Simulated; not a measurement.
A first try at a frozen displacement of one atom of Zn2CdN2, space group P-3m1, using the program through its Python package.

At the Python prompt:
```pycon
>>> import dft as az
>>> import numpy as np
>>> SETTINGS = {
...     "xc": "pbe",
...     "kmesh": (6, 6, 4),
...     "occupations": "fixed",
... }
>>> zn2cdn2 = (
...     az.Lattice.of([3.468469, 0.0, 0.0], [-1.734235, 3.003782, 0.0], [0.0, 0.0, 6.111301])
...     .atom("Zn", [2 / 3, 1 / 3, 0.14813])
...     .atom("Zn", [1 / 3, 2 / 3, 0.85187])
...     .atom("Cd", [0.0, 0.0, 0.5])
...     .atom("N", [2 / 3, 1 / 3, 0.766063])
...     .atom("N", [1 / 3, 2 / 3, 0.233937])
... )
>>> inverse = np.linalg.inv(np.array(zn2cdn2.lattice.vectors))
>>> home = np.array(zn2cdn2.sites[1].position)
>>> values = np.linspace(-0.1, 0.1, 5)
>>> energies, pulls = [], []
>>> for shift in values:
...     moved = zn2cdn2.move(1, to=home + shift * inverse[2])
...     setup = moved.calculation()
...     setup = setup.functional(SETTINGS["xc"]).pseudopotentials("paw")
...     setup = setup.basis(19 * az.Ha)
...     setup = setup.kpoints(*SETTINGS["kmesh"])
...     setup = setup.occupations(SETTINGS["occupations"])
...     setup = setup.forces()
...     data = setup.run(threads=1, pin="off").report
...     energies.append(data["free_energy_ev"])
...     pulls.append(data["forces_ev_ang"][1][2])
...
RunWarning: iter 1: σ=0 fill of 27 bands saw a band overlap (occupied 11.4802 eV > unoccupied 11.2759 eV) — on an unconverged iterate often a transient of an unconverged empty band; one that stands [...]
RunWarning: a fill by count may have filled part of one level: at k-index 0 the highest filled band, 11.290383 eV, and the lowest empty band, 11.290383 eV, stand 3.553e-15 eV apart, within the [...]
RunWarning: the bands overlap at the fill by count (27 filled at each k-point of a channel): the highest filled level, 11.494744 eV at k-index 2, stands 0.2044 eV over the lowest empty one, 11.290383 [...]
>>> # the force is minus the slope of the free energy
>>> print("shift (A)   dE (eV)   force along z (eV/A)")
shift (A)   dE (eV)   force along z (eV/A)
>>> for shift, e, f in zip(values, energies, pulls):
...     print(f"{shift:8.3f} {e - energies[2]:10.5f} {f:12.4f}")
...
  -0.100    0.02229       0.4536
  -0.050    0.00520       0.2266
   0.000    0.00000      -0.0227
   0.050    0.00796      -0.3013
   0.100    0.03075      -0.6167
>>> print(f"stiffness from energies {2 * np.polyfit(values, energies, 2)[0]:.3f}, from forces {-np.polyfit(values, pulls, 1)[0]:.3f} eV/A^2")
stiffness from energies 5.309, from forces 5.337 eV/A^2
```

The session ran to its end, but the result can't be trusted. Why?

The fault: fixed occupations, though the bands overlap at this level of theory. The correction:

```diff
--- before
+++ after
@@
     "kmesh": (6, 6, 4),
-    "occupations": "fixed",
+    "occupations": "fermi_dirac",
+    "sigma": 0.1,
 }
@@
     setup = setup.kpoints(*SETTINGS["kmesh"])
-    setup = setup.occupations(SETTINGS["occupations"])
+    setup = setup.occupations(SETTINGS["occupations"], width=SETTINGS["sigma"])
     setup = setup.forces()
```

Interactive session:
```pycon
[earlier lines as before]
>>> SETTINGS = {
...     "xc": "pbe",
...     "kmesh": (6, 6, 4),
...     "occupations": "fermi_dirac",
...     "sigma": 0.1,
... }
>>> zn2cdn2 = (
...     az.Lattice.of([3.468469, 0.0, 0.0], [-1.734235, 3.003782, 0.0], [0.0, 0.0, 6.111301])
...     .atom("Zn", [2 / 3, 1 / 3, 0.14813])
...     .atom("Zn", [1 / 3, 2 / 3, 0.85187])
...     .atom("Cd", [0.0, 0.0, 0.5])
...     .atom("N", [2 / 3, 1 / 3, 0.766063])
...     .atom("N", [1 / 3, 2 / 3, 0.233937])
... )
>>> inverse = np.linalg.inv(np.array(zn2cdn2.lattice.vectors))
>>> home = np.array(zn2cdn2.sites[1].position)
>>> values = np.linspace(-0.1, 0.1, 5)
>>> energies, pulls = [], []
>>> for shift in values:
...     moved = zn2cdn2.move(1, to=home + shift * inverse[2])
...     setup = moved.calculation()
...     setup = setup.functional(SETTINGS["xc"]).pseudopotentials("paw")
...     setup = setup.basis(19 * az.Ha)
...     setup = setup.kpoints(*SETTINGS["kmesh"])
...     setup = setup.occupations(SETTINGS["occupations"], width=SETTINGS["sigma"])
...     setup = setup.forces()
...     data = setup.run(threads=1, pin="off").report
...     energies.append(data["free_energy_ev"])
...     pulls.append(data["forces_ev_ang"][1][2])
...
>>> # the force is minus the slope of the free energy
>>> print("shift (A)   dE (eV)   force along z (eV/A)")
shift (A)   dE (eV)   force along z (eV/A)
>>> for shift, e, f in zip(values, energies, pulls):
...     print(f"{shift:8.3f} {e - energies[2]:10.5f} {f:12.4f}")
...
  -0.100    0.02266       0.4587
  -0.050    0.00534       0.2305
   0.000    0.00000      -0.0214
   0.050    0.00797      -0.3026
   0.100    0.03085      -0.6188
>>> print(f"stiffness from energies {2 * np.polyfit(values, energies, 2)[0]:.3f}, from forces {-np.polyfit(values, pulls, 1)[0]:.3f} eV/A^2")
stiffness from energies 5.354, from forces 5.376 eV/A^2
```

What to keep in mind:
- The mesh is modest for a metal, so energies can be off by several to tens of meV an atom and pressures by half a GPa or more; differences at equal mesh fare better.
- In a metal a curvature from energy changes of a few meV or less hangs on mesh and smearing, in size and even in sign.
- The structure comes from a database of computed cells and needn't be a stable or known phase.
- All periodic images of the atom move with it, so the curvature is one diagonal element of the zone-centre force constants and no normal mode; a positive value doesn't exclude soft modes in which several atoms move.
- Hardware and time: 26 s on 1 thread of Arm Neoverse V1, on a shared host, peak memory 0.45 GiB.
